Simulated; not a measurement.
# Sc2WS6: what a guessed cell relaxes into, part 2 of 3

Aim: relax a trial structure of Sc2WS6 and see where it ends.

DFT PBE, scalar-relativistic, plane waves, PAW.

**3. Coarse relaxation**

input.yaml reads:

```yaml
crystal:
  lattice:
    - [0.0, 4.51883054, 4.51883054]
    - [4.51883054, 0.0, 4.51883054]
    - [4.51883054, 4.51883054, 0.0]
  atoms:
    - { symbol: Sc, position: [0.75, 0.75, 0.75] }
    - { symbol: Sc, position: [0.25, 0.25, 0.25] }
    - { symbol: W, position: [0.0, 0.0, 0.0] }
    - { symbol: S, position: [0.77030374, 0.22969626, 0.22969626] }
    - { symbol: S, position: [0.22969626, 0.77030374, 0.22969626] }
    - { symbol: S, position: [0.22969626, 0.77030374, 0.77030374] }
    - { symbol: S, position: [0.77030374, 0.77030374, 0.22969626] }
    - { symbol: S, position: [0.22969626, 0.22969626, 0.77030374] }
    - { symbol: S, position: [0.77030374, 0.22969626, 0.77030374] }
basis:
  ecutwfc: 420
kpoints:
  mp_grid: { grid: [4, 4, 4] }
hamiltonian:
  xc: pbe
scf:
  occupations: { method: gaussian, width: 0.1 }
  lower_state_search: "off"
output:
  forces: true
  stress: true
  eigenvalues: true
relax:
  adjacent_minimum: "off"
  f_tol: 0.04
  max_steps: 70
  cell: { stress_tol: 0.4 }
```

Command:

```console
$ dft run input.yaml --threads 1 --pin off --max-ram 2048MiB --backend cpu --events-out ev --progress --plain --runs-dir out
```

Output:

```text
Warning: RAYON_NUM_THREADS=1 ignored (pool sized by the plan → 1); use --threads N
Engine: dft, x86_64-unknown-linux-gnu
Pseudopotentials: kind: paw
Pseudopotential: Sc, paw, valence charge 11, recommended cutoff 420 eV (normal), Sc.paw
Pseudopotential: W, paw, valence charge 14, recommended cutoff 420 eV (normal), W.paw
Pseudopotential: S, paw, valence charge 6, recommended cutoff 420 eV (normal), S.paw
Functional definition: PBE
  parameter kappa = 0.804
  parameter beta = 0.06672455060314922
  exchange = pbe_x(kappa = kappa, mu = beta*pi^2/3)
  correlation = pbe_c(beta = beta)
Crystal: 9 atoms, lattice volume = 184.547 Å³
Basis set: ecut = 420 eV, 3695 PW (Γ), exchange–correlation on 90×90×90 points (8 copies of the dense FFT grid, shifted against one another)
Bands: 45, of which v1, the nominal top of the filled ones, is band 36 counted from 1 (35 counted from 0)
Symmetry: 48 space group operations
Space group: Fm-3m (ITA 225), of the structure as read, at distance tolerance 5.7e-5 Å
k-points: 8 of 64
Non-local potential: Sc, projectors of the file, l = 0: 3, l = 1: 2, l = 2: 3, l = 3: 1
Non-local potential: W, projectors of the file, l = 0: 3, l = 1: 2, l = 2: 2, l = 3: 1
Non-local potential: S, projectors of the file, l = 0: 2, l = 1: 2, l = 2: 2
PAW form: soft (Blöchl's): semilocal exchange-correlation on the pseudo side does not see the compensation charge
PAW one-centre angular grid: Sc, 590 points (default); XC on 64 Gauss nodes
PAW one-centre angular grid: W, 590 points (default); XC on 64 Gauss nodes
PAW one-centre angular grid: S, 110 points (default); XC on 64 Gauss nodes
Initial density: superposition of atomic densities (neutral atoms: chi_scale 0, normalization atom), corrected by the library's trained network
Initial wavefunctions: pseudopotential atomic-orbital guess
Functional: x = pbe(κ = 0.804, μ = 0.2195149727645171), c = pbe(β = 0.06672455060314922)
SCF iter   1: F=—  HF=-20065.849701 eV  |F-HF|=—  |Δ(HF+E_count)|=         —  Δρ=6.25e-3  dr2=1.20e-1  ethr=1.77e-3  ⟨swp⟩=5.8  Hψ=1267  notcnv=0
preconditioner: auto → Resta (q_TF=auto, 2.332 Å⁻¹)  ε∞=9.6  [insulator: Δε(μ)=0.109 eV  Ē_g=6.461 eV  σ=0.100 eV  W_gap=0.54  n_scr=50 (ndim 8)  ℏωp=18.9 eV  f_vac=0.004  D(μ)=4.61/eV (n_scr^D=26)  ε∞_Penn≈9.6]
SCF iter   2: F=—  HF=-20065.828554 eV  |F-HF|=—  |Δ(HF+E_count)|=   2.11e-2  Δρ=2.71e-3  dr2=1.62e-2  ethr=1.67e-4  ⟨swp⟩=1.9  Hψ=451  notcnv=0
preconditioner: auto → Kerker (q_TF=auto, 2.332 Å⁻¹)  [metal: Δε(μ)=0.095 eV  Ē_g=6.494 eV  σ=0.100 eV  W_gap=0.48  n_scr=50 (ndim 8)  ℏωp=18.9 eV  f_vac=0.004  D(μ)=4.70/eV (n_scr^D=26)]
SCF iter   3: F=—  HF=-20065.827607 eV  |F-HF|=—  |Δ(HF+E_count)|=   9.47e-4  Δρ=5.75e-4  dr2=6.44e-4  ethr=2.25e-5  ⟨swp⟩=2.0  Hψ=486  notcnv=0
SCF iter   4: F=—  HF=-20065.827793 eV  |F-HF|=—  |Δ(HF+E_count)|=   1.85e-4  Δρ=1.48e-4  dr2=7.30e-5  ethr=8.94e-7  ⟨swp⟩=2.0  Hψ=544  notcnv=0
SCF iter   5: F=—  HF=-20065.827923 eV  |F-HF|=—  |Δ(HF+E_count)|=   1.31e-4  Δρ=3.75e-5  dr2=8.80e-6  ethr=1.01e-7  ⟨swp⟩=2.2  Hψ=500  notcnv=0  defer=3
SCF iter   6: F=—  HF=-20065.827924 eV  |F-HF|=—  |Δ(HF+E_count)|=   7.25e-7  Δρ=1.43e-5  dr2=1.02e-6  ethr=1.22e-8  ⟨swp⟩=2.0  Hψ=469  notcnv=0  defer=3
SCF iter   7: F=-20065.827925 eV  HF=-20065.827925 eV  |F-HF|=7.76e-8  |Δ(HF+E_count)|=   6.89e-7  Δρ=4.50e-6  dr2=7.21e-8  ethr=1.39e-10  ⟨swp⟩=6.9  Hψ=1599  notcnv=0
SCF 1 converged in 7 iterations: F = -20065.827925 eV  dr2 = 7.21e-8
relax step   1: F+E_penalty+E_count = -20065.82792475 eV  Δ(F+E_penalty+E_count) = +0.000e0 eV  max|allowed force component| = 9.704e0 eV/Å  Δτ_max = 0.0000 Å  P = +25.918 GPa  Ω = 184.547 Å³  (7 SCF iters, dr2 threshold 1.00e-7 eV, accepted)
Crystal: 9 atoms, lattice volume = 191.002 Å³
Basis set: ecut = 420 eV, 3719 PW (Γ), exchange–correlation on 90×90×90 points (8 copies of the dense FFT grid, shifted against one another)
Initial density: handed on by an earlier stage of this run
Initial wavefunctions: those handed on with the density
SCF iter   1: F=—  HF=-20072.697733 eV  |F-HF|=—  |Δ(HF+E_count)|=         —  Δρ=2.40e-2  dr2=2.93e0  ethr=3.10e-3  ⟨swp⟩=8.2  Hψ=1542  notcnv=0
preconditioner: auto → Kerker (q_TF=auto, 2.319 Å⁻¹)  [metal: Δε(μ)=0.049 eV  Ē_g=6.112 eV  σ=0.100 eV  W_gap=0.27  n_scr=50 (ndim 8)  ℏωp=18.6 eV  f_vac=0.000  D(μ)=3.09/eV (n_scr^D=14)]
SCF iter   2: F=—  HF=-20072.313053 eV  |F-HF|=—  |Δ(HF+E_count)|=   3.85e-1  Δρ=8.69e-3  dr2=2.92e-1  ethr=3.10e-3  ⟨swp⟩=2.0  Hψ=570  notcnv=0  defer=2
preconditioner: auto → Resta (q_TF=auto, 2.319 Å⁻¹)  ε∞=10.4  [insulator: Δε(μ)=0.195 eV  Ē_g=6.086 eV  σ=0.100 eV  W_gap=0.53  n_scr=50 (ndim 8)  ℏωp=18.6 eV  f_vac=0.000  D(μ)=5.00/eV (n_scr^D=26)  ε∞_Penn≈10.4]
SCF iter   3: F=—  HF=-20072.267782 eV  |F-HF|=—  |Δ(HF+E_count)|=   4.53e-2  Δρ=2.72e-3  dr2=1.23e-2  ethr=4.05e-4  ⟨swp⟩=2.0  Hψ=532  notcnv=0  defer=6
SCF iter   4: F=—  HF=-20072.266656 eV  |F-HF|=—  |Δ(HF+E_count)|=   1.13e-3  Δρ=6.80e-4  dr2=1.93e-3  ethr=1.70e-5  ⟨swp⟩=2.1  Hψ=533  notcnv=0  defer=6
SCF iter   5: F=—  HF=-20072.266577 eV  |F-HF|=—  |Δ(HF+E_count)|=   7.81e-5  Δρ=1.98e-4  dr2=1.68e-4  ethr=2.68e-6  ⟨swp⟩=2.0  Hψ=388  notcnv=0  defer=6
SCF iter   6: F=—  HF=-20072.266733 eV  |F-HF|=—  |Δ(HF+E_count)|=   1.55e-4  Δρ=5.42e-5  dr2=1.38e-5  ethr=2.33e-7  ⟨swp⟩=2.1  Hψ=533  notcnv=0  defer=12
SCF iter   7: F=-20072.266738 eV  HF=-20072.266738 eV  |F-HF|=1.36e-7  |Δ(HF+E_count)|=   5.03e-6  Δρ=1.77e-5  dr2=8.60e-7  ethr=1.25e-9  ⟨swp⟩=8.5  Hψ=1615  notcnv=0
the search or the solves at the SCF's close seem to have found levels that the self-consistency loop had missed (the run counts 1). By its estimate they hold under 1e-12 electrons; where the run keeps them, the occupations were computed again with them
SCF 2 converged in 7 iterations: F = -20072.266738 eV  dr2 = 8.60e-7
relax step   2: F+E_penalty+E_count = -20072.26673804 eV  Δ(F+E_penalty+E_count) = -6.439e0 eV  max|allowed force component| = 1.466e0 eV/Å  Δτ_max = 0.1949 Å  P = -0.478 GPa  Ω = 191.002 Å³  energy of the carried Pulay correction = -9.092e-4 eV  (7 SCF iters, dr2 threshold 9.00e-7 eV, accepted)
Crystal: 9 atoms, lattice volume = 164.693 Å³
Basis set: ecut = 420 eV, 3215 PW (Γ), exchange–correlation on 90×90×90 points (8 copies of the dense FFT grid, shifted against one another)
SCF iter   1: F=—  HF=-20072.799231 eV  |F-HF|=—  |Δ(HF+E_count)|=         —  Δρ=2.33e-2  dr2=2.30e0  ethr=3.10e-3  ⟨swp⟩=8.0  Hψ=1298  notcnv=0
preconditioner: auto → Kerker (q_TF=auto, 2.377 Å⁻¹)  [metal: Δε(μ)=0.067 eV  Ē_g=6.538 eV  σ=0.100 eV  W_gap=0.36  n_scr=26 (ndim 8)  ℏωp=20.0 eV  f_vac=0.000  D(μ)=12.09/eV (n_scr^D=136)]
SCF iter   2: F=—  HF=-20072.654050 eV  |F-HF|=—  |Δ(HF+E_count)|=   1.45e-1  Δρ=1.12e-2  dr2=5.89e-1  ethr=3.10e-3  ⟨swp⟩=2.0  Hψ=459  notcnv=0  defer=7
SCF iter   3: F=—  HF=-20072.595095 eV  |F-HF|=—  |Δ(HF+E_count)|=   5.90e-2  Δρ=2.14e-3  dr2=2.34e-2  ethr=8.18e-4  ⟨swp⟩=2.0  Hψ=417  notcnv=0  defer=10
SCF iter   4: F=—  HF=-20072.592802 eV  |F-HF|=—  |Δ(HF+E_count)|=   2.29e-3  Δρ=5.06e-4  dr2=5.04e-4  ethr=3.24e-5  ⟨swp⟩=2.0  Hψ=447  notcnv=0  defer=10
SCF iter   5: F=—  HF=-20072.593067 eV  |F-HF|=—  |Δ(HF+E_count)|=   2.65e-4  Δρ=1.99e-4  dr2=1.47e-4  ethr=7.00e-7  ⟨swp⟩=2.2  Hψ=553  notcnv=0  defer=10
SCF iter   6: F=—  HF=-20072.593067 eV  |F-HF|=—  |Δ(HF+E_count)|=   4.42e-8  Δρ=4.96e-5  dr2=6.25e-6  ethr=2.04e-7  ⟨swp⟩=2.0  Hψ=421  notcnv=0  defer=10
SCF iter   7: F=-20072.593068 eV  HF=-20072.593068 eV  |F-HF|=5.52e-9  |Δ(HF+E_count)|=   1.15e-6  Δρ=8.90e-6  dr2=1.59e-7  ethr=1.25e-9  ⟨swp⟩=9.2  Hψ=1554  notcnv=0
SCF 3 converged in 7 iterations: F = -20072.593068 eV  dr2 = 1.59e-7
relax step   3: F+E_penalty+E_count = -20072.59306836 eV  Δ(F+E_penalty+E_count) = -3.263e-1 eV  max|allowed force component| = 2.345e-1 eV/Å  Δτ_max = 0.1239 Å  P = +5.611 GPa  Ω = 164.693 Å³  energy of the carried Pulay correction = +3.008e-3 eV  (7 SCF iters, dr2 threshold 9.00e-7 eV, accepted)
Crystal: 9 atoms, lattice volume = 176.567 Å³
Basis set: ecut = 420 eV, 3479 PW (Γ), exchange–correlation on 90×90×90 points (8 copies of the dense FFT grid, shifted against one another)
iter 1 solved again at ethr=4.94e-4 eV; its pass at ethr=3.10e-3 eV (dr2=3.56e-1 eV) is discarded
SCF iter   1: F=—  HF=-20072.801732 eV  |F-HF|=—  |Δ(HF+E_count)|=         —  Δρ=8.65e-3  dr2=3.59e-1  ethr=4.94e-4  ⟨swp⟩=1.0  Hψ=1651  notcnv=0
preconditioner: auto → Kerker (q_TF=auto, 2.349 Å⁻¹)  [metal: Δε(μ)=0.005 eV  Ē_g=6.537 eV  σ=0.100 eV  W_gap=0.03  n_scr=50 (ndim 8)  ℏωp=19.4 eV  f_vac=0.000  D(μ)=4.40/eV (n_scr^D=26)]
SCF iter   2: F=—  HF=-20072.762743 eV  |F-HF|=—  |Δ(HF+E_count)|=   3.90e-2  Δρ=3.57e-3  dr2=7.30e-2  ethr=4.94e-4  ⟨swp⟩=2.0  Hψ=447  notcnv=0
SCF iter   3: F=—  HF=-20072.753159 eV  |F-HF|=—  |Δ(HF+E_count)|=   9.58e-3  Δρ=1.19e-3  dr2=3.57e-3  ethr=1.01e-4  ⟨swp⟩=2.2  Hψ=442  notcnv=0
SCF iter   4: F=—  HF=-20072.752988 eV  |F-HF|=—  |Δ(HF+E_count)|=   1.71e-4  Δρ=6.41e-4  dr2=1.93e-3  ethr=4.96e-6  ⟨swp⟩=2.2  Hψ=541  notcnv=0
SCF iter   5: F=—  HF=-20072.752850 eV  |F-HF|=—  |Δ(HF+E_count)|=   1.38e-4  Δρ=1.14e-4  dr2=4.90e-5  ethr=2.67e-6  ⟨swp⟩=2.1  Hψ=394  notcnv=0
SCF iter   6: F=—  HF=-20072.752978 eV  |F-HF|=—  |Δ(HF+E_count)|=   1.27e-4  Δρ=6.74e-5  dr2=1.83e-5  ethr=6.80e-8  ⟨swp⟩=2.1  Hψ=551  notcnv=0
SCF iter   7: F=-20072.752977 eV  HF=-20072.752977 eV  |F-HF|=5.29e-8  |Δ(HF+E_count)|=   2.33e-7  Δρ=7.51e-6  dr2=1.42e-7  ethr=1.25e-9  ⟨swp⟩=4.4  Hψ=1468  notcnv=0
SCF 4 converged in 7 iterations: F = -20072.752977 eV  dr2 = 1.42e-7
relax step   4: F+E_penalty+E_count = -20072.75297742 eV  Δ(F+E_penalty+E_count) = -1.599e-1 eV  max|allowed force component| = 2.949e-1 eV/Å  Δτ_max = 0.0350 Å  P = +0.536 GPa  Ω = 176.567 Å³  energy of the carried Pulay correction = +1.169e-3 eV  (7 SCF iters, dr2 threshold 9.00e-7 eV, accepted)
Crystal: 9 atoms, lattice volume = 175.988 Å³
iter 1 solved again at ethr=1.27e-5 eV; its pass at ethr=3.10e-3 eV (dr2=9.16e-3 eV) is discarded
SCF iter   1: F=—  HF=-20072.765192 eV  |F-HF|=—  |Δ(HF+E_count)|=         —  Δρ=1.48e-3  dr2=9.30e-3  ethr=1.27e-5  ⟨swp⟩=2.0  Hψ=1385  notcnv=0
preconditioner: auto → Kerker (q_TF=auto, 2.351 Å⁻¹)  [metal: Δε(μ)=0.054 eV  Ē_g=6.405 eV  σ=0.100 eV  W_gap=0.30  n_scr=50 (ndim 8)  ℏωp=19.4 eV  f_vac=0.000  D(μ)=8.26/eV (n_scr^D=64)]
SCF iter   2: F=—  HF=-20072.764404 eV  |F-HF|=—  |Δ(HF+E_count)|=   7.88e-4  Δρ=6.91e-4  dr2=2.05e-3  ethr=1.27e-5  ⟨swp⟩=1.2  Hψ=370  notcnv=0
SCF iter   3: F=—  HF=-20072.764129 eV  |F-HF|=—  |Δ(HF+E_count)|=   2.75e-4  Δρ=1.25e-4  dr2=6.93e-5  ethr=2.85e-6  ⟨swp⟩=1.8  Hψ=380  notcnv=0
SCF iter   4: F=—  HF=-20072.764220 eV  |F-HF|=—  |Δ(HF+E_count)|=   9.12e-5  Δρ=3.92e-5  dr2=7.48e-6  ethr=9.62e-8  ⟨swp⟩=2.4  Hψ=499  notcnv=0
iter 5 did not close the SCF: its close was put off for the readings that it lacked (scf_convergence_deferred on its scf_iter line)
SCF iter   5: F=-20072.764219 eV  HF=-20072.764219 eV  |F-HF|=5.15e-8  |Δ(HF+E_count)|=   5.30e-7  Δρ=1.18e-5  dr2=2.11e-7  ethr=1.04e-8  ⟨swp⟩=2.1  Hψ=537  notcnv=0
SCF iter   6: F=-20072.764220 eV  HF=-20072.764220 eV  |F-HF|=8.78e-9  |Δ(HF+E_count)|=   8.92e-8  Δρ=2.82e-6  dr2=1.26e-8  ethr=2.93e-10  ⟨swp⟩=2.6  Hψ=1227  notcnv=0
SCF 5 converged in 6 iterations: F = -20072.764220 eV  dr2 = 1.26e-8
relax step   5: F+E_penalty+E_count = -20072.76421953 eV  Δ(F+E_penalty+E_count) = -1.124e-2 eV  max|allowed force component| = 5.865e-5 eV/Å  Δτ_max = 0.0139 Å  P = -0.010 GPa  Ω = 175.988 Å³  energy of the carried Pulay correction = +1.256e-3 eV  (6 SCF iters, dr2 threshold 9.00e-7 eV, accepted)
Initial wavefunctions: pseudopotential atomic-orbital guess (no wavefunctions were taken with the density)
iter 1 solved again at ethr=1.25e-7 eV; its pass at ethr=3.10e-3 eV (dr2=9.04e-5 eV) is discarded
SCF iter   1: F=—  HF=-20072.763265 eV  |F-HF|=—  |Δ(HF+E_count)|=         —  Δρ=5.72e-5  dr2=8.02e-7  ethr=1.25e-7  ⟨swp⟩=3.4  Hψ=2276  notcnv=0
preconditioner: auto → Kerker (q_TF=auto, 2.351 Å⁻¹)  [metal: Δε(μ)=0.040 eV  Ē_g=6.423 eV  σ=0.100 eV  W_gap=0.22  n_scr=50 (ndim 8)  ℏωp=19.4 eV  f_vac=0.000  D(μ)=7.76/eV (n_scr^D=64)]
SCF iter   2: F=—  HF=-20072.763377 eV  |F-HF|=—  |Δ(HF+E_count)|=   1.13e-4  Δρ=2.99e-5  dr2=2.16e-7  ethr=1.11e-9  ⟨swp⟩=2.5  Hψ=645  notcnv=0
iter 3 did not close the SCF: its close was put off for the readings that it lacked (scf_convergence_deferred on its scf_iter line)
SCF iter   3: F=-20072.763378 eV  HF=-20072.763378 eV  |F-HF|=4.22e-10  |Δ(HF+E_count)|=   1.62e-7  Δρ=1.68e-6  dr2=2.75e-9  ethr=3.00e-10  ⟨swp⟩=2.9  Hψ=648  notcnv=0
iter 4 did not close the SCF: its close was put off for the readings that it lacked (scf_convergence_deferred on its scf_iter line)
SCF iter   4: F=-20072.763378 eV  HF=-20072.763378 eV  |F-HF|=3.64e-11  |Δ(HF+E_count)|=   1.14e-9  Δρ=4.10e-7  dr2=5.67e-10  ethr=3.82e-12  ⟨swp⟩=2.2  Hψ=501  notcnv=0
iter 5 did not close the SCF: its close was put off for the readings that it lacked (scf_convergence_deferred on its scf_iter line)
SCF iter   5: F=-20072.763378 eV  HF=-20072.763378 eV  |F-HF|=7.28e-12  |Δ(HF+E_count)|=  1.78e-10  Δρ=1.04e-7  dr2=3.64e-11  ethr=1.00e-12  ⟨swp⟩=2.0  Hψ=476  notcnv=0
SCF iter   6: F=-20072.763378 eV  HF=-20072.763378 eV  |F-HF|=7.28e-12  |Δ(HF+E_count)|=  1.09e-11  Δρ=2.85e-8  dr2=3.33e-12  ethr=1.00e-12  ⟨swp⟩=1.4  Hψ=756  notcnv=0
SCF 6 converged in 6 iterations: F = -20072.763378 eV  dr2 = 3.33e-12
relax step   6: F+E_penalty+E_count = -20072.76337764 eV  Δ(F+E_penalty+E_count) = +8.419e-4 eV  max|allowed force component| = 7.185e-5 eV/Å  Δτ_max = 0.0000 Å  P = -0.018 GPa  Ω = 175.988 Å³  stress off target by 1.79e-2 GPa  SCF on the basis re-selected at this cell (its energy is not comparable with the rows above)  (6 SCF iters)
basis re-selected at this cell: Δ(F+E_penalty+E_count) = +8.419e-4 eV, ΔP = -0.008 GPa vs the last step (what re-selecting the basis moved, of the pressure what is left beyond the Pulay correction that the steps carried, after the strain that the cell walked since its last selection, with what the two solves' SCF thresholds leave and, on support functions, any second-order correction that the steps lacked; it is no measure of the basis error at this ecutwfc). This SCF's stress stands 1.79e-2 GPa from its target on what of the cell is left free (relax.cell.stress_tol is 4.00e-1 GPa) and its largest allowed force component is 7.19e-5 eV/Å (relax.f_tol is 4.00e-2 eV/Å): within both
SCF converged after 6 iterations
Free energy (F): -20072.763378 eV
Harris-Foulkes:  -20072.763378 eV  (|F-HF|=7.28e-12)
Internal energy: -20072.724554 eV  (E = F + TS)
E sigma→0 (E₀):  -20072.743966 eV
Entropy (-TS):   -0.038824 eV (-4.314 meV/atom)
Fermi energy:    9.387352 eV
--- Per-component energies (eV) ---
  E_band       = -538.606760
  E_kinetic    = 1606.706891
  E_local      = -3546.423500  (includes V_loc(G=0)·N_el)
  E_nonlocal   = 335.133088
  E_hartree    = 1235.180930
  E_xc         = -1057.299913
  E_vxc        = -1020.353472  (∫ρ·V_xc dr)
  E_paw        = -14073.075381  (= ΣΔE_a)
  E_vpaw       = -384.031587  (= ΣTr[D̂ρ^β])
  E_aug_tail   = -0.000030  (compensation charges beyond the density's cutoff)
  E_ewald      = -4572.946639
  E_smearing   = -0.038824  (= −TS)
  E_closure    = 0.000000  (closes the sum)
  Σ components = -20072.763378   (vs F -20072.763378, Δ=0.00e0)
--- Forces (eV/Å), atoms counted from 1 ---
  atom   1  Sc    -0.00000000     0.00000000    -0.00000000
  atom   2  Sc     0.00000000    -0.00000000     0.00000000
  atom   3  W     -0.00000000     0.00000000    -0.00000000
  atom   4  S      0.00007185     0.00000000     0.00000000
  atom   5  S      0.00000000     0.00007185     0.00000000
  atom   6  S     -0.00007185    -0.00000000    -0.00000000
  atom   7  S      0.00000000    -0.00000000    -0.00007185
  atom   8  S      0.00000000     0.00000000     0.00007185
  atom   9  S     -0.00000000    -0.00007185    -0.00000000
  max |Σ_I F_I| component: 6.42e-17 eV/Å
--- Stress (GPa, compression-positive) ---
       -0.017889      -0.000000      -0.000000
       -0.000000      -0.017889      -0.000000
       -0.000000      -0.000000      -0.017889
  P = ⅓ Tr σ = -0.0179 GPa (-0.179 kbar)
--- Band table (eV; the first three rows and the last of 8) ---
  k-point 0: bands = ["-65.4515", "-42.0412", "-42.0405", "-29.7207", "-29.7207", "-29.7207", "-20.5858", "-20.5858", "-20.5858", "-20.5807", "-20.5807", "-20.5807", "-5.1581", "-2.9472", "-2.9472", "-2.9472", "-2.6279", "-2.6279", "2.5920", "3.6947", "3.6947", "3.6947", "4.6749", "4.6749", "4.6749", "6.1861", "6.1861", "7.8640", "7.8640", "7.8640", "8.8985", "8.8985", "8.8985", "9.4110", "9.4110", "9.4110", "9.5860", "9.5860", "9.7898", "9.7898", "9.7898", "10.2099", "10.2099", "10.2099", "10.2197"]
  k-point 1: bands = ["-65.4515", "-42.0411", "-42.0406", "-29.7207", "-29.7207", "-29.7207", "-20.5852", "-20.5851", "-20.5851", "-20.5816", "-20.5814", "-20.5814", "-4.9121", "-3.3956", "-3.0481", "-3.0481", "-2.5161", "-2.5161", "3.0879", "3.9361", "3.9684", "3.9684", "4.3033", "4.6089", "4.6089", "6.3824", "6.3824", "6.7420", "6.7420", "7.6929", "8.0785", "8.7875", "8.7875", "9.2540", "9.2540", "9.4189", "9.4510", "9.4510", "9.4796", "10.1614", "10.1614", "10.1950", "10.3671", "10.4936", "10.4936"]
  k-point 2: bands = ["-65.4515", "-42.0409", "-42.0409", "-29.7207", "-29.7207", "-29.7207", "-20.5836", "-20.5836", "-20.5834", "-20.5834", "-20.5833", "-20.5833", "-4.2853", "-4.1977", "-3.1172", "-3.1172", "-2.4364", "-2.4364", "3.3380", "3.9004", "4.2663", "4.2663", "5.0183", "5.0183", "5.2456", "5.2456", "5.3465", "5.7627", "7.0661", "7.0661", "8.0608", "8.0608", "8.5803", "8.7728", "9.3213", "9.3213", "9.6136", "9.6136", "9.8357", "10.0478", "10.0478", "10.1165", "10.2156", "10.6503", "10.6503"]
  k-point 7: bands = ["-65.4515", "-42.0408", "-42.0408", "-29.7207", "-29.7207", "-29.7207", "-20.5874", "-20.5873", "-20.5834", "-20.5834", "-20.5797", "-20.5797", "-4.1639", "-4.0190", "-3.1423", "-3.1423", "-2.8696", "-2.4556", "3.7712", "3.9563", "3.9563", "4.2624", "5.2419", "5.3975", "5.3975", "6.0096", "6.2324", "6.2341", "6.2655", "6.2655", "7.3825", "7.4615", "7.4615", "8.3080", "8.3177", "8.3177", "9.9756", "9.9756", "10.1330", "10.4768", "10.5582", "10.6481", "10.6654", "10.6654", "10.9642"]
--- Relaxed structure (5 steps of the walk, 5 accepted, 1 SCFs on fresh bases) ---
  F+E_penalty+E_count = -20072.76337764 eV   max|allowed force component| = 7.185e-5 eV/Å   (the final SCF, on the basis selected at the relaxed cell)
  cell:  # Å, volume = 175.9883 Å³
    - [-2.751500825673626e-33, 4.447861845016849, 4.447861845016849]
    - [4.447861845016849, 8.53474743420019e-34, 4.447861845016849]
    - [4.447861845016849, 4.447861845016849, 1.2356277179771809e-33]
  atoms:
    - { symbol: Sc, position: [0.7499999999999999, 0.7499999999999999, 0.7499999999999999] }
    - { symbol: Sc, position: [0.25, 0.25, 0.25] }
    - { symbol: W, position: [-1.0237005411739767e-18, -1.7061675686232792e-19, -5.118502705869856e-19] }
    - { symbol: S, position: [0.7373635180693043, 0.2626364819306957, 0.26263648193069566] }
    - { symbol: S, position: [0.2626364819306957, 0.7373635180693043, 0.26263648193069566] }
    - { symbol: S, position: [0.2626364819306958, 0.7373635180693042, 0.7373635180693041] }
    - { symbol: S, position: [0.7373635180693042, 0.7373635180693042, 0.2626364819306958] }
    - { symbol: S, position: [0.2626364819306957, 0.2626364819306957, 0.7373635180693043] }
    - { symbol: S, position: [0.7373635180693042, 0.2626364819306958, 0.7373635180693041] }
```

It took 14 s on 1 thread of Intel Xeon 6975P-C (Granite Rapids), shared host; peak memory 0.54 GiB.

The steps of the relaxation:

```
step  energy from step 1 (eV/cell)  largest force component (eV/Å)  pressure (GPa)  volume (Å³)
   1                        0.0000                          9.7042           25.92       184.55
   2                       -6.4388                          1.4657           -0.48       191.00
   3                       -6.7651                          0.2345            5.61       164.69
   4                       -6.9251                          0.2949            0.54       176.57
   5                       -6.9363                          0.0001           -0.01       175.99
   6                       -6.9355                          0.0001           -0.02       175.99
```

Step 1 is the start. Step 6 repeats the geometry before it on a plane-wave basis chosen anew for that cell, so its energy need not be comparable with the rows above.

Lengths and angles in the start's conventional setting:

|  | before | after | change |
| --- | --- | --- | --- |
| a (Å) | 9.038 | 8.896 | -1.6 % |
| b (Å) | 9.038 | 8.896 | -1.6 % |
| c (Å) | 9.038 | 8.896 | -1.6 % |
| volume (Å³/atom) | 20.51 | 19.55 | -4.6 % |
| shortest distance (Å) | 2.076 | 2.336 | +12.5 % |
| space group (0.01 Å) | Fm-3m | Fm-3m | same |

The run keeps the 48 symmetry operations of the start, so it could not have lowered the symmetry.

(Continued in part 3 of 3.)
